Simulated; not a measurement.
# AgPd(001) (R-3m bulk, slab 9 Å thick): relaxation and tunnelling images

Aim: relax AgPd(001) (R-3m bulk, slab 9 Å thick), then simulate its STM images at several biases.

Program: an electronic-structure code. Level of theory: DFT PBE, scalar-relativistic, plane waves, PAW. These are calculated values, not measurements.

## Step 1: The structure to begin with

It takes space group P-3m1 (No. 164, trigonal). The conventional cell has a = 2.824 Å, b = 2.824 Å, c = 29.269 Å, α = 90.00°, β = 90.00°, γ = 120.00°. Around Ag (site symmetry 3m) lie 6 Ag at 2.82 Å and 3 Pd at 2.83 Å. Around Pd (site symmetry 3m) lie 6 Pd at 2.82 Å and 6 Ag at 2.83 Å. Around Ag (site symmetry -3m) lie 6 Ag at 2.82 Å and 6 Pd at 2.83 Å.

Structure file:

```cif
data_structure
_symmetry_space_group_name_H-M 'P-3m1'
_symmetry_Int_Tables_number 164
_cell_length_a 2.8239
_cell_length_b 2.8239
_cell_length_c 29.2687
_cell_angle_alpha 90.000
_cell_angle_beta 90.000
_cell_angle_gamma 120.000
_cell_volume 202.13
loop_
_atom_site_label
_atom_site_type_symbol
_atom_site_symmetry_multiplicity
_atom_site_Wyckoff_symbol
_atom_site_fract_x
_atom_site_fract_y
_atom_site_fract_z
_atom_site_occupancy
Ag1 Ag 2 d 0.33333 0.66667 0.34166 1
Pd1 Pd 2 d 0.66667 0.33333 0.42083 1
Ag2 Ag 1 b 0.00000 0.00000 0.50000 1
```

Slab cut from the bulk at the bulk's listed lattice constants, lower half held.

## Step 2: Relaxing the atoms

Input file input.yaml:

```yaml
crystal:
  lattice:
    - [2.82388563, 0.0, 0.0]
    - [-1.41194282, 2.4455567, 0.0]
    - [0.0, 0.0, 29.2687105637]
  atoms:
    - { symbol: Ag, position: [0.66666667, 0.33333333, 0.3416617886] }
    - { symbol: Pd, position: [0.0, 0.0, 0.4208308896] }
    - { symbol: Ag, position: [0.33333333, 0.66666667, 0.5] }
    - { symbol: Pd, position: [0.66666667, 0.33333333, 0.5791691104] }
    - { symbol: Ag, position: [0.0, 0.0, 0.6583382114] }
basis:
  ecutwfc: 420
  fft_grid_basis: typed
kpoints:
  mp_grid: { grid: [12, 12, 1] }
hamiltonian:
  xc: pbe
scf:
  occupations: { method: gaussian, width: 0.1 }
output:
  forces: true
  eigenvalues: true
efield:
  axis: 3
  dipole_correction: true
  ramp_width: 0.04
relax:
  adjacent_minimum: "off"
  f_tol: 0.04
  max_steps: 40
  constraints: [{ sites: [0, 1] }]
```

Started as:

```sh
$ dft run input.yaml --threads 1 --pin off --max-ram 2211MiB --backend cpu --events-out ev --progress --plain --runs-dir out
```

Standard output:

```text
Warning: RAYON_NUM_THREADS=1 ignored (pool sized by the plan → 1); use --threads N
Engine: dft, x86_64-unknown-linux-gnu
Pseudopotentials: kind: paw
Pseudopotential: Ag, paw, valence charge 19, recommended cutoff 420 eV (normal), Ag.paw
Pseudopotential: Pd, paw, valence charge 18, recommended cutoff 420 eV (normal), Pd.paw
Functional definition: PBE
  parameter kappa = 0.804
  parameter beta = 0.06672455060314922
  exchange = pbe_x(kappa = kappa, mu = beta*pi^2/3)
  correlation = pbe_c(beta = beta)
Crystal: 5 atoms, lattice volume = 202.129 Å³
Basis set: ecut = 420 eV, 4009 PW (Γ), exchange–correlation on 40×40×400 points (8 copies of the dense FFT grid, shifted against one another)
Bands: 56, of which v1, the nominal top of the filled ones, is band 47 counted from 1 (46 counted from 0)
Symmetry: 6 space group operations
k-points: 19 of 144 (time reversal used)
Non-local potential: Ag, projectors of the file, l = 0: 3, l = 1: 2, l = 2: 2, l = 3: 1
Non-local potential: Pd, projectors of the file, l = 0: 2, l = 1: 2, l = 2: 2, l = 3: 1
PAW form: soft (Blöchl's): semilocal exchange-correlation on the pseudo side does not see the compensation charge
PAW one-centre angular grid: Ag, 590 points (default); XC on 64 Gauss nodes
PAW one-centre angular grid: Pd, 590 points (default); XC on 64 Gauss nodes
Initial density: superposition of atomic densities (neutral atoms: chi_scale 0, normalization atom), corrected by the library's trained network
Initial wavefunctions: pseudopotential atomic-orbital guess
Functional: x = pbe(κ = 0.804, μ = 0.2195149727645171), c = pbe(β = 0.06672455060314922)
SCF iter   1: F=—  HF=-36716.907053 eV  |F-HF|=—  |Δ(HF+E_count)|=         —  Δρ=2.30e-3  dr2=1.46e-2  ethr=1.77e-3  p=-0.000 e·Å  D=-1.18e-13 V/Å  ΔV_dip=0.00 eV  dr2_dipole=1.81e-7  V_vac-E_F(+/−)=4.33/4.33 eV  ⟨swp⟩=8.3  Hψ=4447  notcnv=0  defer=19
efield: sawtooth ramp at fractional position 0.9800 (placed from the atoms, in the widest stretch of the axis that holds none; the zero of the levels goes with the place), width 0.0400; the density the first Hamiltonian is built on has a dipole p = -0.000 e·Å; the dipole correction subtracts the counter field D = -1.18e-13 V/Å, which shifts the + side's vacuum level by +0.00 eV against the − side's; the planar-averaged density in the ramp window peaks in size at 1.4e-6 e/Å³
preconditioner: auto → LDOS  [metal: Δε(μ)=0.175 eV  Ē_g=8.438 eV  σ=0.100 eV  W_gap=0.50  n_scr=22 (ndim 8)  ℏωp=19.0 eV  f_vac=0.570  D(μ)=2.74/eV (n_scr^D=14)  β→1.0]
SCF iter   2: F=—  HF=-36716.918047 eV  |F-HF|=—  |Δ(HF+E_count)|=   1.10e-2  Δρ=1.81e-3  dr2=1.22e-2  ethr=1.57e-5  p=0.000 e·Å  D=1.20e-5 V/Å  ΔV_dip=-0.00 eV  dr2_dipole=1.72e-7  V_vac-E_F(+/−)=4.47/4.47 eV  ⟨swp⟩=2.8  Hψ=2354  notcnv=0  defer=41
SCF iter   3: F=—  HF=-36716.915972 eV  |F-HF|=—  |Δ(HF+E_count)|=   2.08e-3  Δρ=4.05e-4  dr2=5.18e-4  ethr=1.31e-5  p=-0.000 e·Å  D=-1.20e-6 V/Å  ΔV_dip=0.00 eV  dr2_dipole=8.50e-8  V_vac-E_F(+/−)=4.47/4.47 eV  ⟨swp⟩=2.0  Hψ=1570  notcnv=0  defer=41
SCF iter   4: F=—  HF=-36716.915986 eV  |F-HF|=—  |Δ(HF+E_count)|=   1.37e-5  Δρ=1.17e-4  dr2=4.73e-5  ethr=5.57e-7  p=0.000 e·Å  D=3.40e-6 V/Å  ΔV_dip=-0.00 eV  dr2_dipole=2.17e-9  V_vac-E_F(+/−)=4.48/4.48 eV  ⟨swp⟩=2.8  Hψ=1874  notcnv=0  defer=41
iter 5 did not close the SCF: its close was put off for the readings that it lacked (scf_convergence_deferred on its scf_iter line)
SCF iter   5: F=-36716.916005 eV  HF=-36716.916006 eV  |F-HF|=1.34e-6  |Δ(HF+E_count)|=   2.00e-5  Δρ=4.11e-5  dr2=8.96e-6  ethr=5.08e-8  p=-0.000 e·Å  D=-1.18e-6 V/Å  ΔV_dip=0.00 eV  dr2_dipole=4.60e-9  V_vac-E_F(+/−)=4.48/4.48 eV  ⟨swp⟩=2.1  Hψ=1502  notcnv=0  defer=41
SCF iter   6: F=-36716.916009 eV  HF=-36716.916010 eV  |F-HF|=8.35e-8  |Δ(HF+E_count)|=   3.63e-6  Δρ=1.89e-5  dr2=1.22e-6  ethr=9.64e-9  p=0.000 e·Å  D=1.15e-7 V/Å  ΔV_dip=-0.00 eV  dr2_dipole=1.24e-10  V_vac-E_F(+/−)=4.48/4.48 eV  ⟨swp⟩=12.3  Hψ=5316  notcnv=0
SCF 1 converged in 6 iterations: F = -36716.916009 eV  dr2 = 1.22e-6
relax step   1: F+E_penalty+E_count = -36716.91600950 eV  Δ(F+E_penalty+E_count) = +0.000e0 eV  max|allowed force component| = 1.060e-1 eV/Å  Δτ_max = 0.0000 Å  (6 SCF iters, dr2 threshold 4.00e-5 eV, accepted)
Initial density: handed on by an earlier stage of this run
Initial wavefunctions: those handed on with the density
iter 1 solved again at ethr=1.35e-4 eV; its pass at ethr=3.10e-3 eV (dr2=1.25e-1 eV) is discarded
SCF iter   1: F=—  HF=-36716.944281 eV  |F-HF|=—  |Δ(HF+E_count)|=         —  Δρ=6.78e-3  dr2=8.87e-2  ethr=1.35e-4  p=0.000 e·Å  D=2.47e-6 V/Å  ΔV_dip=-0.00 eV  dr2_dipole=5.12e-3  V_vac-E_F(+/−)=4.48/4.48 eV  ⟨swp⟩=1.5  Hψ=3913  notcnv=0  defer=56
efield: sawtooth ramp at fractional position 0.9800 (handed on by an earlier solve), width 0.0400; the density the first Hamiltonian is built on has a dipole p = 0.000 e·Å; the dipole correction subtracts the counter field D = 2.47e-6 V/Å, which shifts the + side's vacuum level by -0.00 eV against the − side's; the planar-averaged density in the ramp window peaks in size at 4.7e-6 e/Å³
preconditioner: auto → LDOS  [metal: Δε(μ)=0.072 eV  Ē_g=8.419 eV  σ=0.100 eV  W_gap=0.39  n_scr=22 (ndim 8)  ℏωp=19.0 eV  f_vac=0.565  D(μ)=2.48/eV (n_scr^D=12)  β→1.0]
SCF iter   2: F=—  HF=-36716.944575 eV  |F-HF|=—  |Δ(HF+E_count)|=   2.94e-4  Δρ=5.07e-3  dr2=1.22e-1  ethr=9.53e-5  p=0.002 e·Å  D=1.56e-3 V/Å  ΔV_dip=-0.05 eV  dr2_dipole=1.31e-2  V_vac-E_F(+/−)=4.45/4.49 eV  ⟨swp⟩=2.1  Hψ=1857  notcnv=0  defer=56
SCF iter   3: F=—  HF=-36716.922032 eV  |F-HF|=—  |Δ(HF+E_count)|=   2.25e-2  Δρ=1.17e-3  dr2=4.27e-3  ethr=9.53e-5  p=0.000 e·Å  D=3.95e-4 V/Å  ΔV_dip=-0.01 eV  dr2_dipole=2.32e-4  V_vac-E_F(+/−)=4.48/4.49 eV  ⟨swp⟩=2.1  Hψ=1704  notcnv=0  defer=56
SCF iter   4: F=—  HF=-36716.921346 eV  |F-HF|=—  |Δ(HF+E_count)|=   6.86e-4  Δρ=4.84e-4  dr2=1.31e-3  ethr=4.59e-6  p=0.000 e·Å  D=2.91e-5 V/Å  ΔV_dip=-0.00 eV  dr2_dipole=1.72e-4  V_vac-E_F(+/−)=4.49/4.50 eV  ⟨swp⟩=2.9  Hψ=2005  notcnv=0  defer=56
SCF iter   5: F=—  HF=-36716.921202 eV  |F-HF|=—  |Δ(HF+E_count)|=   1.44e-4  Δρ=2.50e-4  dr2=3.01e-4  ethr=1.41e-6  p=-0.000 e·Å  D=-8.78e-5 V/Å  ΔV_dip=0.00 eV  dr2_dipole=3.84e-5  V_vac-E_F(+/−)=4.50/4.50 eV  ⟨swp⟩=1.9  Hψ=1279  notcnv=0  defer=56
SCF iter   6: F=—  HF=-36716.921167 eV  |F-HF|=—  |Δ(HF+E_count)|=   3.51e-5  Δρ=5.17e-5  dr2=2.57e-5  ethr=3.24e-7  p=-0.000 e·Å  D=-2.17e-4 V/Å  ΔV_dip=0.01 eV  dr2_dipole=7.07e-6  V_vac-E_F(+/−)=4.50/4.50 eV  ⟨swp⟩=2.2  Hψ=1448  notcnv=0  defer=56
SCF iter   7: F=—  HF=-36716.921082 eV  |F-HF|=—  |Δ(HF+E_count)|=   8.53e-5  Δρ=1.19e-5  dr2=7.13e-7  ethr=2.76e-8  p=-0.000 e·Å  D=-2.72e-4 V/Å  ΔV_dip=0.01 eV  dr2_dipole=3.25e-7  V_vac-E_F(+/−)=4.50/4.50 eV  ⟨swp⟩=2.0  Hψ=1409  notcnv=0  defer=63
iter 8 did not close the SCF: its close was put off until two iterations running show no level that it waits for move by more than its bar (scf_convergence_deferred on its scf_iter line)
SCF iter   8: F=-36716.921082 eV  HF=-36716.921082 eV  |F-HF|=8.57e-8  |Δ(HF+E_count)|=   6.10e-7  Δρ=3.70e-6  dr2=4.08e-8  ethr=1.08e-10  p=-0.000 e·Å  D=-3.01e-4 V/Å  ΔV_dip=0.01 eV  dr2_dipole=9.26e-9  V_vac-E_F(+/−)=4.51/4.50 eV  ⟨swp⟩=12.4  Hψ=5596  notcnv=0
iter 9 did not close the SCF: its close was put off until two iterations running show no level that it waits for move by more than its bar (scf_convergence_deferred on its scf_iter line)
SCF iter   9: F=-36716.921082 eV  HF=-36716.921082 eV  |F-HF|=3.67e-8  |Δ(HF+E_count)|=   7.82e-8  Δρ=1.01e-6  dr2=3.29e-9  ethr=4.39e-11  p=-0.000 e·Å  D=-3.10e-4 V/Å  ΔV_dip=0.01 eV  dr2_dipole=2.41e-10  V_vac-E_F(+/−)=4.51/4.50 eV  ⟨swp⟩=5.0  Hψ=3884  notcnv=0
SCF iter  10: F=-36716.921082 eV  HF=-36716.921082 eV  |F-HF|=3.91e-9  |Δ(HF+E_count)|=   3.31e-8  Δρ=6.31e-7  dr2=1.23e-9  ethr=3.53e-12  p=-0.000 e·Å  D=-3.16e-4 V/Å  ΔV_dip=0.01 eV  dr2_dipole=1.40e-11  V_vac-E_F(+/−)=4.51/4.50 eV  ⟨swp⟩=3.8  Hψ=3027  notcnv=0
SCF 2 converged in 10 iterations: F = -36716.921082 eV  dr2 = 1.23e-9
relax step   2: F+E_penalty+E_count = -36716.92108226 eV  Δ(F+E_penalty+E_count) = -5.073e-3 eV  max|allowed force component| = 5.121e-2 eV/Å  Δτ_max = 0.1479 Å  (10 SCF iters, accepted)
SCF iter   1: F=—  HF=-36716.925362 eV  |F-HF|=—  |Δ(HF+E_count)|=         —  Δρ=2.24e-3  dr2=8.03e-3  ethr=1.08e-4  p=-0.000 e·Å  D=-3.17e-4 V/Å  ΔV_dip=0.01 eV  dr2_dipole=2.87e-6  V_vac-E_F(+/−)=4.50/4.49 eV  ⟨swp⟩=4.2  Hψ=2418  notcnv=0  defer=65
efield: sawtooth ramp at fractional position 0.9800 (handed on by an earlier solve), width 0.0400; the density the first Hamiltonian is built on has a dipole p = -0.000 e·Å; the dipole correction subtracts the counter field D = -3.17e-4 V/Å, which shifts the + side's vacuum level by +0.01 eV against the − side's; the planar-averaged density in the ramp window peaks in size at 3.4e-6 e/Å³
preconditioner: auto → LDOS  [metal: Δε(μ)=0.029 eV  Ē_g=8.451 eV  σ=0.100 eV  W_gap=0.16  n_scr=22 (ndim 8)  ℏωp=19.0 eV  f_vac=0.566  D(μ)=2.68/eV (n_scr^D=14)  β→1.0]
SCF iter   2: F=—  HF=-36716.925089 eV  |F-HF|=—  |Δ(HF+E_count)|=   2.72e-4  Δρ=1.71e-3  dr2=1.10e-2  ethr=8.64e-6  p=-0.001 e·Å  D=-7.69e-4 V/Å  ΔV_dip=0.02 eV  dr2_dipole=8.31e-4  V_vac-E_F(+/−)=4.52/4.49 eV  ⟨swp⟩=2.7  Hψ=2165  notcnv=0  defer=63
SCF iter   3: F=—  HF=-36716.922810 eV  |F-HF|=—  |Δ(HF+E_count)|=   2.28e-3  Δρ=5.22e-4  dr2=6.79e-4  ethr=8.64e-6  p=-0.000 e·Å  D=-2.66e-4 V/Å  ΔV_dip=0.01 eV  dr2_dipole=7.51e-7  V_vac-E_F(+/−)=4.50/4.49 eV  ⟨swp⟩=2.0  Hψ=1657  notcnv=0  defer=63
SCF iter   4: F=—  HF=-36716.922661 eV  |F-HF|=—  |Δ(HF+E_count)|=   1.48e-4  Δρ=2.16e-4  dr2=1.43e-4  ethr=7.31e-7  p=-0.000 e·Å  D=-2.61e-4 V/Å  ΔV_dip=0.01 eV  dr2_dipole=4.86e-6  V_vac-E_F(+/−)=4.50/4.49 eV  ⟨swp⟩=3.0  Hψ=2102  notcnv=0  defer=63
SCF iter   5: F=—  HF=-36716.922625 eV  |F-HF|=—  |Δ(HF+E_count)|=   3.68e-5  Δρ=6.83e-5  dr2=1.35e-5  ethr=1.54e-7  p=-0.000 e·Å  D=-2.54e-4 V/Å  ΔV_dip=0.01 eV  dr2_dipole=7.79e-7  V_vac-E_F(+/−)=4.50/4.49 eV  ⟨swp⟩=2.0  Hψ=1479  notcnv=0  defer=63
SCF iter   6: F=—  HF=-36716.922562 eV  |F-HF|=—  |Δ(HF+E_count)|=   6.29e-5  Δρ=1.44e-5  dr2=1.47e-6  ethr=1.45e-8  p=-0.000 e·Å  D=-2.33e-4 V/Å  ΔV_dip=0.01 eV  dr2_dipole=2.86e-7  V_vac-E_F(+/−)=4.50/4.49 eV  ⟨swp⟩=2.0  Hψ=1660  notcnv=0  defer=63
iter 7 did not close the SCF: its close was put off until two iterations running show no level that it waits for move by more than its bar (scf_convergence_deferred on its scf_iter line)
SCF iter   7: F=-36716.922562 eV  HF=-36716.922562 eV  |F-HF|=1.20e-8  |Δ(HF+E_count)|=   1.08e-7  Δρ=4.71e-6  dr2=7.05e-8  ethr=1.08e-10  p=-0.000 e·Å  D=-2.26e-4 V/Å  ΔV_dip=0.01 eV  dr2_dipole=2.02e-8  V_vac-E_F(+/−)=4.50/4.49 eV  ⟨swp⟩=12.1  Hψ=5681  notcnv=0
iter 8 did not close the SCF: its close was put off until two iterations running show no level that it waits for move by more than its bar (scf_convergence_deferred on its scf_iter line)
SCF iter   8: F=-36716.922562 eV  HF=-36716.922562 eV  |F-HF|=5.07e-9  |Δ(HF+E_count)|=   4.77e-8  Δρ=1.74e-6  dr2=5.79e-9  ethr=7.58e-11  p=-0.000 e·Å  D=-2.18e-4 V/Å  ΔV_dip=0.01 eV  dr2_dipole=8.64e-10  V_vac-E_F(+/−)=4.50/4.49 eV  ⟨swp⟩=5.4  Hψ=3955  notcnv=0
SCF iter   9: F=-36716.922562 eV  HF=-36716.922562 eV  |F-HF|=4.86e-9  |Δ(HF+E_count)|=   4.13e-9  Δρ=5.90e-7  dr2=7.70e-10  ethr=6.22e-12  p=-0.000 e·Å  D=-2.16e-4 V/Å  ΔV_dip=0.01 eV  dr2_dipole=4.92e-12  V_vac-E_F(+/−)=4.50/4.49 eV  ⟨swp⟩=3.7  Hψ=3411  notcnv=0
SCF 3 converged in 9 iterations: F = -36716.922562 eV  dr2 = 7.70e-10
relax step   3: F+E_penalty+E_count = -36716.92256189 eV  Δ(F+E_penalty+E_count) = -1.480e-3 eV  max|allowed force component| = 2.571e-3 eV/Å  Δτ_max = 0.0505 Å  (9 SCF iters, accepted)
SCF converged after 9 iterations
Free energy (F): -36716.922562 eV
Harris-Foulkes:  -36716.922562 eV  (|F-HF|=4.86e-9)
Internal energy: -36716.909218 eV  (E = F + TS)
E sigma→0 (E₀):  -36716.915890 eV
Entropy (-TS):   -0.013344 eV (-2.669 meV/atom)
Fermi energy:    4.543478 eV
Dipole field:    D = -0.000213 V/Å  (p = -0.000238 e·Å, saw-weighted, corrected)
Work function:   Φ+ = 4.4971 eV   Φ− = 4.4909 eV
Levels:          The Fermi level and band energies are counted from a zero that moves with the ramp; work functions are not
--- Per-component energies (eV) ---
  E_band       = -2226.870750
  E_kinetic    = 2610.529871
  E_local      = -211586.515905  (includes V_loc(G=0)·N_el)
  E_nonlocal   = 676.031779
  E_hartree    = 104547.753581
  E_xc         = -890.794933
  E_vxc        = -1126.248812  (∫ρ·V_xc dr)
  E_paw        = -19208.219905  (= ΣΔE_a)
  E_vpaw       = -1896.174277  (= ΣTr[D̂ρ^β])
  E_aug_tail   = 0.001386  (compensation charges beyond the density's cutoff)
  E_efield     = 0.000000  (sawtooth field / dipole correction)
  E_vefield    = 0.000813  (∫n·V_field dr)
  E_ewald      = 87134.304908
  E_smearing   = -0.013344  (= −TS)
  E_closure    = -0.000000  (closes the sum)
  Σ components = -36716.922562   (vs F -36716.922562, Δ=0.00e0)
--- Forces (eV/Å), atoms counted from 1 ---
  atom   1  Ag     0.00000000     0.00000000    -0.10514390
  atom   2  Pd     0.00000000    -0.00000000     0.10393200
  atom   3  Ag     0.00000000     0.00000000    -0.00257099
  atom   4  Pd    -0.00000000     0.00000000     0.00177829
  atom   5  Ag    -0.00000000     0.00000000     0.00200250
  max |Σ_I F_I| component: 2.11e-6 eV/Å
--- Band table (eV; the first three rows and the last of 19) ---
  k-point 0: bands = ["-87.0943", "-87.0840", "-87.0783", "-79.2698", "-79.2618", "-50.5454", "-50.5212", "-50.5125", "-50.5068", "-50.5068", "-50.5037", "-50.5037", "-50.5022", "-50.5022", "-44.9603", "-44.9483", "-44.9057", "-44.9057", "-44.8989", "-44.8989", "-2.4647", "-1.9144", "-1.6379", "-1.1451", "-0.9580", "0.1511", "0.1511", "0.1814", "0.1814", "0.2040", "0.2040", "0.6056", "1.0026", "1.1166", "1.1166", "1.1506", "1.2826", "1.2826", "1.3783", "1.3783", "2.3429", "2.3429", "2.4640", "2.4640", "2.5686", "3.6790", "3.6790", "3.8121", "3.8121", "4.2528", "5.0627", "8.7317", "8.9002", "9.4289", "10.2934", "10.7788"]
  k-point 1: bands = ["-87.0932", "-87.0829", "-87.0772", "-79.2681", "-79.2601", "-50.5441", "-50.5199", "-50.5178", "-50.5147", "-50.5132", "-50.5111", "-50.5096", "-50.5065", "-50.5049", "-44.9583", "-44.9463", "-44.9219", "-44.9150", "-44.9097", "-44.9028", "-2.2600", "-1.7187", "-1.4526", "-1.0205", "-0.8300", "0.0826", "0.1090", "0.1259", "0.2593", "0.2901", "0.3132", "0.5722", "0.9505", "1.0632", "1.0893", "1.1125", "1.1601", "1.2668", "1.2690", "1.3447", "2.2578", "2.3479", "2.4583", "2.5681", "2.7323", "3.5191", "3.6579", "3.6624", "3.7967", "4.7325", "5.6924", "8.8948", "9.0820", "9.5899", "10.4677", "10.9009"]
  k-point 2: bands = ["-87.0903", "-87.0800", "-87.0743", "-79.2634", "-79.2554", "-50.5478", "-50.5447", "-50.5432", "-50.5403", "-50.5171", "-50.5162", "-50.5140", "-50.5125", "-50.5075", "-44.9657", "-44.9588", "-44.9528", "-44.9408", "-44.9206", "-44.9137", "-1.7076", "-1.2328", "-1.0168", "-0.7303", "-0.5553", "-0.0408", "-0.0038", "0.0144", "0.4362", "0.5631", "0.5965", "0.6146", "0.6219", "0.7274", "0.7940", "1.0803", "1.2134", "1.2658", "1.2678", "1.4721", "2.1195", "2.1924", "2.6708", "2.7988", "2.8813", "3.4739", "3.6115", "3.7585", "4.0253", "5.6071", "6.8850", "9.3743", "9.6293", "10.0695", "10.9907", "11.2851"]
  k-point 18: bands = ["-87.0762", "-87.0659", "-87.0602", "-79.2409", "-79.2329", "-50.6220", "-50.6216", "-50.6185", "-50.6185", "-50.6172", "-50.6169", "-50.5225", "-50.4988", "-50.4901", "-45.0731", "-45.0731", "-45.0662", "-45.0662", "-44.9265", "-44.9145", "-0.4250", "-0.4093", "-0.2432", "-0.1813", "-0.1177", "-0.1088", "0.1480", "0.1518", "0.1639", "0.2737", "0.2863", "0.2926", "0.3070", "0.4748", "0.5145", "1.9791", "2.4518", "2.4559", "2.5049", "2.5405", "2.5956", "2.5980", "2.9401", "3.5884", "3.5905", "9.3772", "9.3801", "9.4244", "9.8014", "9.8051", "9.8377", "10.6414", "10.6489", "11.1206", "12.2521", "12.3592"]
--- Relaxed structure (3 steps of the walk, 3 accepted, 0 SCFs on fresh bases) ---
  F+E_penalty+E_count = -36716.92256189 eV   max|allowed force component| = 2.571e-3 eV/Å
  atoms:
    - { symbol: Ag, position: [0.6666666666666666, 0.3333333333333334, 0.3416617886] }
    - { symbol: Pd, position: [-4.2188474819950675e-17, 3.700743422310361e-17, 0.4208308896] }
    - { symbol: Ag, position: [0.33333333333333337, 0.6666666666666669, 0.5012402991587007] }
    - { symbol: Pd, position: [0.6666666666666666, 0.3333333333333334, 0.5815875733552867] }
    - { symbol: Ag, position: [-4.218847481995066e-17, 3.4454434483911653e-17, 0.6616661500668984] }
```

Wall time 36 s (1 thread of Intel Xeon 6975P-C (Granite Rapids), shared host); peak memory 0.55 GiB.

Relaxation path:

| step | E - E(step 1) (eV/cell) | largest force component (eV/Å) |
| --- | --- | --- |
| 1 | 0.0000 | 0.1060 |
| 2 | -0.0051 | 0.0512 |
| 3 | -0.0066 | 0.0026 |

Step 1 is the start.

A dipole layer in the vacuum cancels the field that periodic copies would set up if the slab's two faces differ.

Atoms 1, 2, counted from 1, stay fixed.

Read from this run: work function 4.50 eV.

[end of part 1 of 2]
